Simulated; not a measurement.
# In²⁺ in [Kr] 4d10 5s1: an all-electron calculation

Aim: the levels, the sizes of the orbitals and the parts of the energy of the indium ion In2+.

Program: a radial shooting solver on a logarithmic mesh, Libxc functionals. Level of theory: Dirac Kohn-Sham, exchange-only LDA, spin-unpolarised, spherical densities, point nucleus. These are calculated values, not measurements, unless marked.

**1. What is computed**

- element: indium (Z = 49)
- charge: +2
- electrons: 47
- configuration: [Kr] 4d10 5s1

The outer shells:

In²⁺
```
[Kr] core
4d [↑↓][↑↓][↑↓][↑↓][↑↓]
5s [↑ ]
```

**2. The calculation**

Input:

```text
Z 49
configuration [Kr] 4d10 5s1 5p0 6s0 4f0 5d0
relativity Dirac
functional lda,
spin unpolarised
j_filling energy
nucleus point
c 137.035999084
```

Started as:

```
> python run_ks.py task.json out
```

All runs below come from this command, one after another.

What does the calculation give?

The runs gave:

| quantity | value |
| --- | --- |
| total energy | -5872.50830 hartree |
| exchange-correlation share of it | 2.55 % |
| −T/E | 1.0511 |
| highest occupied level | 5s1/2, -22.895 eV |
| most extended occupied level | 5s1/2, <r> = 2.35 bohr |
| radius at density 0.001 e/bohr³ | 3.57 bohr |
| maxima of the radial density | 4 |
| ionisation energy, NIST | 28.044 (exp.) eV |

5 principal shells are occupied and 4 maxima appear in the radial density; where shells overlap, one shows as a shoulder or not at all. −T/E is 1.051: with relativity the kinetic term as defined here no longer equals −E. Minus the highest eigenvalue, 22.895 eV, is 82 % of the tabulated ionisation energy (28.044 eV); the potential of a semilocal functional falls off too fast, so its top eigenvalue is too shallow. Spin polarisation and multiplet splitting are left out.

**Sources of the measured values.**

From NIST: ionisation energy of In²⁺ 28.0441 eV.

The run behind this needed 0.2 s of wall time on one thread (processor not recorded).
